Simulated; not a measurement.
# The cobalt atom (quartet): density functionals in def2-QZVPP, part 2 of 2

Gaussian basis; def2-QZVPP, all electrons in the functionals, frozen cores in the correlation of double hybrids and RPA. Earlier steps stand in the parts before.

## Step 11: r2SCAN0 (unrestricted)

File in.yaml:

```yaml
crystal:
  periodic: [false, false, false]
  atoms:
    - {symbol: Co, position_ang: [0.000000, 0.000000, 0.000000]}
basis:
  gaussian: {orbitals: "def2-QZVPP.json"}
magnetization: {spin_polarized: true, initial_magnetization: 3}
hamiltonian: {xc: {name: r2SCAN0}}
```

On the command line:

```console
dft run in.yaml --threads 1 --pin off --events-out ev --progress --plain --max-ram 2611MiB
```

Output, shortened:

```text
Functional definition: r2SCAN0
  name "r2SCAN0"
  cite "Bursch, Neugebauer, Ehlert & Grimme, J. Chem. Phys. 156, 134105 (2022) doi:10.1063/5.0086040"
  cite "Furness, Kaplan, Ning, Perdew & Sun, J. Phys. Chem. Lett. 11, 8208 (2020) doi:10.1021/acs.jpclett.0c02405"
  cite "Furness, Kaplan, Ning, Perdew & Sun, J. Phys. Chem. Lett. 11, 9248 (2020) doi:10.1021/acs.jpclett.0c03077"
  parent r2scan
[...]
655 factors; their error is unknown
[...]
mean field -37625.03705602 eV, -1382.6946086428 hartree, gradient 1.0e-5 eV, S^2 3.750942; 4 other end points of the search recorded, 0 dependent functions left out
reference -37625.03707097 eV, -1382.6946091919 hartree; 15, 12 occupied and 85, 88 virtual orbitals, 655 factors
Total energy: -37625.03707097 eV, -1382.6946091919 hartree
```

It took 8.5 s on 1 thread of Intel Xeon, shared host.

From the report: ⟨S²⟩ of the determinant 3.751 (pure quartet: 3.75).

## Step 12: BHLYP (unrestricted)

in.yaml: that of step 11 with these lines changed.

```diff
@@ -7,2 +7,2 @@
 magnetization: {spin_polarized: true, initial_magnetization: 3}
-hamiltonian: {xc: {name: r2SCAN0}}
+hamiltonian: {xc: {name: BHLYP}}
```

The command is unchanged.

Output:

```text
Functional definition: BHLYP
  name "BHLYP"
  cite "Becke, J. Chem. Phys. 98, 1372 (1993) doi:10.1063/1.464304"
  cite "Becke, Phys. Rev. A 38, 3098 (1988) doi:10.1103/PhysRevA.38.3098"
  cite "Lee, Yang & Parr, Phys. Rev. B 37, 785 (1988) doi:10.1103/PhysRevB.37.785"
  parameter a = 0.5
  exchange = (1 - a)*b88_x + a*exact_x
  correlation = lyp_c
707 factors; their error is unknown
mean field evaluation 1: about -37621.2754 eV, gradient 4.5e1 eV
mean field evaluation 2: about -37587.8776 eV, gradient 1.3e2 eV
mean field evaluation 4: about -37625.1421 eV, gradient 1.2e0 eV
mean field evaluation 8: about -37625.2804 eV, gradient 3.2e-1 eV
mean field evaluation 16: about -37625.4514 eV, gradient 2.0e-2 eV
mean field evaluation 32: about -37625.9730 eV, gradient 2.6e0 eV
mean field evaluation 64: about -37625.7842 eV, gradient 2.9e0 eV
mean field -37625.99657151 eV, -1382.7298701863 hartree, gradient 1.8e-5 eV, S^2 3.755334; 10 other end points of the search recorded, 0 dependent functions left out
reference -37625.99667417 eV, -1382.7298739592 hartree; 15, 12 occupied and 85, 88 virtual orbitals, 707 factors
Total energy: -37625.99667417 eV, -1382.7298739592 hartree
```

It took 16 s on 1 thread of Intel Xeon, shared host; peak memory 0.25 GiB.

From the report: ⟨S²⟩ of the determinant 3.755 (pure quartet: 3.75).

## Step 13: CAM-B3LYP (unrestricted)

in.yaml: that of step 12 with these lines changed.

```diff
@@ -7,2 +7,2 @@
 magnetization: {spin_polarized: true, initial_magnetization: 3}
-hamiltonian: {xc: {name: BHLYP}}
+hamiltonian: {xc: {name: CAM-B3LYP}}
```

The command is unchanged.

Output, shortened:

```text
Functional definition: CAM-B3LYP
  name "CAM-B3LYP"
  cite "Yanai, Tew & Handy, Chem. Phys. Lett. 393, 51 (2004) doi:10.1016/j.cplett.2004.06.011"
  cite "Iikura, Tsuneda, Yanai & Hirao, J. Chem. Phys. 115, 3540 (2001) doi:10.1063/1.1383587"
  cite "Becke, Phys. Rev. A 38, 3098 (1988) doi:10.1103/PhysRevA.38.3098"
  cite "Lee, Yang & Parr, Phys. Rev. B 37, 785 (1988) doi:10.1103/PhysRevB.37.785"
  cite "Vosko, Wilk & Nusair, Can. J. Phys. 58, 1200 (1980) doi:10.1139/p80-159"
[...]
  # Exact exchange under (alpha + beta erf(omega r))/r, Becke's under what is left of 1/r.
[...]
613 factors; their error is unknown
106 factors; integrals over basis functions are off by at most 2.3e-4 eV
[...]
mean field -37628.87019952 eV, -1382.8354740679 hartree, gradient 7.9e-7 eV, S^2 3.752148; 6 other end points of the search recorded, 0 dependent functions left out
reference -37628.87027489 eV, -1382.8354768380 hartree; 15, 12 occupied and 85, 88 virtual orbitals, 613 factors
Total energy: -37628.87027489 eV, -1382.8354768380 hartree
```

Wall time 11 s (1 thread of Intel Xeon, shared host); peak memory 0.25 GiB.

From the report: ⟨S²⟩ of the determinant 3.752 (pure quartet: 3.75).

## Step 14: wB97X-V (unrestricted)

in.yaml: that of step 13 with these lines changed.

```diff
@@ -7,2 +7,2 @@
 magnetization: {spin_polarized: true, initial_magnetization: 3}
-hamiltonian: {xc: {name: CAM-B3LYP}}
+hamiltonian: {xc: {name: wB97X-V}}
```

The command is unchanged.

Output, shortened:

```text
Functional definition: wB97X-V
  name "wB97X-V"
  cite "Mardirossian & Head-Gordon, Phys. Chem. Chem. Phys. 16, 9904 (2014) doi:10.1039/C3CP54374A"
  cite "Becke, J. Chem. Phys. 107, 8554 (1997) doi:10.1063/1.475007"
  cite "Vydrov & Van Voorhis, J. Chem. Phys. 133, 244103 (2010) doi:10.1063/1.3521275"
[...]
      + integral(e_c_pw_opposite_spin*poly(b97_u_opposite, cos0, cos1)) + vv10(b, c)
597 factors; their error is unknown
89 factors; integrals over basis functions are off by at most 1.4e-4 eV
[...]
mean field -37622.19246761 eV, -1382.5900719466 hartree, gradient 5.7e-6 eV, S^2 3.752143; 6 other end points of the search recorded, 0 dependent functions left out
reference -37622.19246982 eV, -1382.5900720279 hartree; 15, 12 occupied and 85, 88 virtual orbitals, 597 factors
Total energy: -37622.19246982 eV, -1382.5900720279 hartree
```

It took 21 s on 1 thread of Intel Xeon, shared host; peak memory 0.29 GiB.

From the report: ⟨S²⟩ of the determinant 3.752 (pure quartet: 3.75).

## Step 15: wB97M-V (unrestricted)

in.yaml: that of step 14 with these lines changed.

```diff
@@ -7,2 +7,3 @@
 magnetization: {spin_polarized: true, initial_magnetization: 3}
-hamiltonian: {xc: {name: wB97X-V}}
+hamiltonian: {xc: {name: wB97M-V}}
+output: {orbitals: {seedname: orbitals}}
```

The command is unchanged.

Output, shortened:

```text
Functional definition: wB97M-V
  name "wB97M-V"
  cite "Mardirossian & Head-Gordon, J. Chem. Phys. 144, 214110 (2016) doi:10.1063/1.4952647"
  cite "Becke, J. Chem. Phys. 107, 8554 (1997) doi:10.1063/1.475007"
  cite "Vydrov & Van Voorhis, J. Chem. Phys. 133, 244103 (2010) doi:10.1063/1.3521275"
  # Of w^i u^j: cxij and so on, Table III.
[...]
  gx(w, u) = 1 - cx + cx01*u + cx10*w
  gss(w, u) = css00 + css04*u^4 + css10*w + css20*w^2 + css43*w^4*u^3
  gos(w, u) = cos00 + cos10*w + (cos20 + cos21*u)*w^2 + (cos60 + cos61*u)*w^6
[...]
      + integral(e_c_pw_mod_opposite_spin*gos(b97_w_opposite, b97_u_opposite)) + vv10(b, c)
597 factors; their error is unknown
89 factors; integrals over basis functions are off by at most 1.4e-4 eV
[...]
mean field -37624.48420425 eV, -1382.6742917148 hartree, gradient 2.2e-6 eV, S^2 3.754601; 11 other end points of the search recorded, 0 dependent functions left out
reference -37624.48423906 eV, -1382.6742929939 hartree; 15, 12 occupied and 85, 88 virtual orbitals, 597 factors
Total energy: -37624.48423906 eV, -1382.6742929939 hartree
```

Run time: 47 s. Hardware: 1 thread of Intel Xeon, shared host; peak memory 0.31 GiB.

From the report: ⟨S²⟩ of the determinant 3.755 (pure quartet: 3.75).

## Step 16: HSE06 (unrestricted)

in.yaml: that of step 15 with these lines changed.

```diff
@@ -7,3 +7,2 @@
 magnetization: {spin_polarized: true, initial_magnetization: 3}
-hamiltonian: {xc: {name: wB97M-V}}
-output: {orbitals: {seedname: orbitals}}
+hamiltonian: {xc: {name: HSE06}}
```

The command is unchanged.

Output, shortened:

```text
Functional definition: HSE06
  name "HSE06"
  cite "Heyd, Scuseria & Ernzerhof, J. Chem. Phys. 118, 8207 (2003) doi:10.1063/1.1564060"
  cite "Krukau, Vydrov, Izmaylov & Scuseria, J. Chem. Phys. 125, 224106 (2006) doi:10.1063/1.2404663"
  cite "Heyd & Scuseria, J. Chem. Phys. 120, 7274 (2004) doi:10.1063/1.1668634"
  cite "Ernzerhof & Perdew, J. Chem. Phys. 109, 3313 (1998) doi:10.1063/1.476928"
  cite "Perdew, Burke & Ernzerhof, Phys. Rev. Lett. 77, 3865 (1996) doi:10.1103/PhysRevLett.77.3865"
  parent pbe
[...]
  # The whole range is PBE's own exchange, as in plane waves. The composition of these papers is wPBEh.
[...]
655 factors; their error is unknown
32 factors; integrals over basis functions are off by at most 1.1e-4 eV
[...]
mean field -37620.19014993 eV, -1382.5164881293 hartree, gradient 3.1e-6 eV, S^2 3.750749; 4 other end points of the search recorded, 0 dependent functions left out
reference -37620.19018724 eV, -1382.5164895004 hartree; 15, 12 occupied and 85, 88 virtual orbitals, 655 factors
Total energy: -37620.19018724 eV, -1382.5164895004 hartree
```

Run time: 7.5 s. Hardware: 1 thread of Intel Xeon, shared host.

From the report: ⟨S²⟩ of the determinant 3.751 (pure quartet: 3.75).

## Step 17: B2PLYP (unrestricted)

in.yaml: that of step 16 with these lines changed.

```diff
@@ -7,2 +7,3 @@
 magnetization: {spin_polarized: true, initial_magnetization: 3}
-hamiltonian: {xc: {name: HSE06}}
+hamiltonian: {xc: {name: B2PLYP}}
+correlation: {electrons: outside_noble_gas}
```

Launched as before.

Output, shortened:

```text
Functional definition: B2PLYP
  name "B2PLYP"
  cite "Grimme, J. Chem. Phys. 124, 034108 (2006) doi:10.1063/1.2148954"
  cite "Becke, Phys. Rev. A 38, 3098 (1988) doi:10.1103/PhysRevA.38.3098"
  cite "Lee, Yang & Parr, Phys. Rev. B 37, 785 (1988) doi:10.1103/PhysRevB.37.785"
[...]
705 factors; integrals over basis functions are off by at most 1.7e-4 eV
[...]
mean field -37616.84038191 eV, -1382.3933864248 hartree, gradient 2.9e-6 eV, S^2 3.756187; 12 other end points of the search recorded, 0 dependent functions left out
9 core orbitals not correlated: weight in the atoms' cores, before any rotation towards them, 1.000 or more for the frozen orbitals, at most 0.000 for the correlated occupied ones
reference -37616.84047659 eV, -1382.3933899045 hartree; 6, 3 occupied and 85, 88 virtual orbitals, 705 factors
second order -8.45670155 eV of doubles, -0.00000000 eV of singles
Total energy: -37619.12378601 eV, -1382.4772999779 hartree
```

It took 15 s on 1 thread of Intel Xeon, shared host; peak memory 0.26 GiB.

From the report: ⟨S²⟩ of the determinant 3.756 (pure quartet: 3.75).

## Step 18: PBE-QIDH (unrestricted)

in.yaml: that of step 17 with these lines changed.

```diff
@@ -7,3 +7,3 @@
 magnetization: {spin_polarized: true, initial_magnetization: 3}
-hamiltonian: {xc: {name: B2PLYP}}
+hamiltonian: {xc: {name: PBE-QIDH}}
 correlation: {electrons: outside_noble_gas}
```

The command is unchanged.

Output, shortened:

```text
Functional definition: PBE-QIDH
  name "PBE-QIDH"
  cite "Brémond, Sancho-García, Pérez-Jiménez & Adamo, J. Chem. Phys. 141, 031101 (2014) doi:10.1063/1.4890314"
  cite "Perdew, Burke & Ernzerhof, Phys. Rev. Lett. 77, 3865 (1996) doi:10.1103/PhysRevLett.77.3865"
[...]
705 factors; integrals over basis functions are off by at most 1.7e-4 eV
[...]
mean field -37610.88019421 eV, -1382.1743535670 hartree, gradient 1.8e-6 eV, S^2 3.757433; 12 other end points of the search recorded, 0 dependent functions left out
9 core orbitals not correlated: weight in the atoms' cores, before any rotation towards them, 1.000 or more for the frozen orbitals, at most 0.000 for the correlated occupied ones
reference -37610.88020321 eV, -1382.1743538977 hartree; 6, 3 occupied and 85, 88 virtual orbitals, 705 factors
second order -7.86223166 eV of doubles, -0.00000000 eV of singles
Total energy: -37613.50094709 eV, -1382.2706644591 hartree
```

Wall time 20 s (1 thread of Intel Xeon, shared host); peak memory 0.25 GiB.

From the report: ⟨S²⟩ of the determinant 3.757 (pure quartet: 3.75).

## Step 19: Side by side

```csv
functional,energy (eV),⟨S²⟩,time
SPW92,-37556.6157,3.752,16 s
PBE,-37620.1876,3.751,34 s
BLYP,-37628.9981,3.753,38 s
revPBE,-37624.1388,3.752,51 s
r2SCAN,-37626.1491,3.751,96 s
B97M-V,-37618.5145,3.753,2.8 min
PBE0,-37620.3305,3.751,8 s
B3LYP,-37627.8571,3.752,9.5 s
r2SCANh,-37625.6911,3.751,61 s
r2SCAN0,-37625.0371,3.751,8.5 s
BHLYP,-37625.9967,3.755,16 s
CAM-B3LYP,-37628.8703,3.752,11 s
wB97X-V,-37622.1925,3.752,21 s
wB97M-V,-37624.4842,3.755,47 s
HSE06,-37620.1902,3.751,7.5 s
B2PLYP,-37619.1238,3.756,15 s
PBE-QIDH,-37613.5009,3.757,20 s
```

Orbital levels of the runs that wrote orbitals: PBE HOMO -3.89, LUMO -3.62 eV; PBE0 HOMO -5.20, LUMO -2.34 eV; wB97M-V HOMO -7.78, LUMO -0.16 eV.

## Step 20: Outcome

This closing draws on all 2 parts.

```
                quantity                        value
spread of total energies                      72.4 eV
       quickest, slowest  HSE06 7.5 s, B97M-V 2.8 min
```

**Reading.** Total energies of different functionals can't be ranked; only differences within one functional count. These atomic energies are the zero for atomisation energies at the same level.
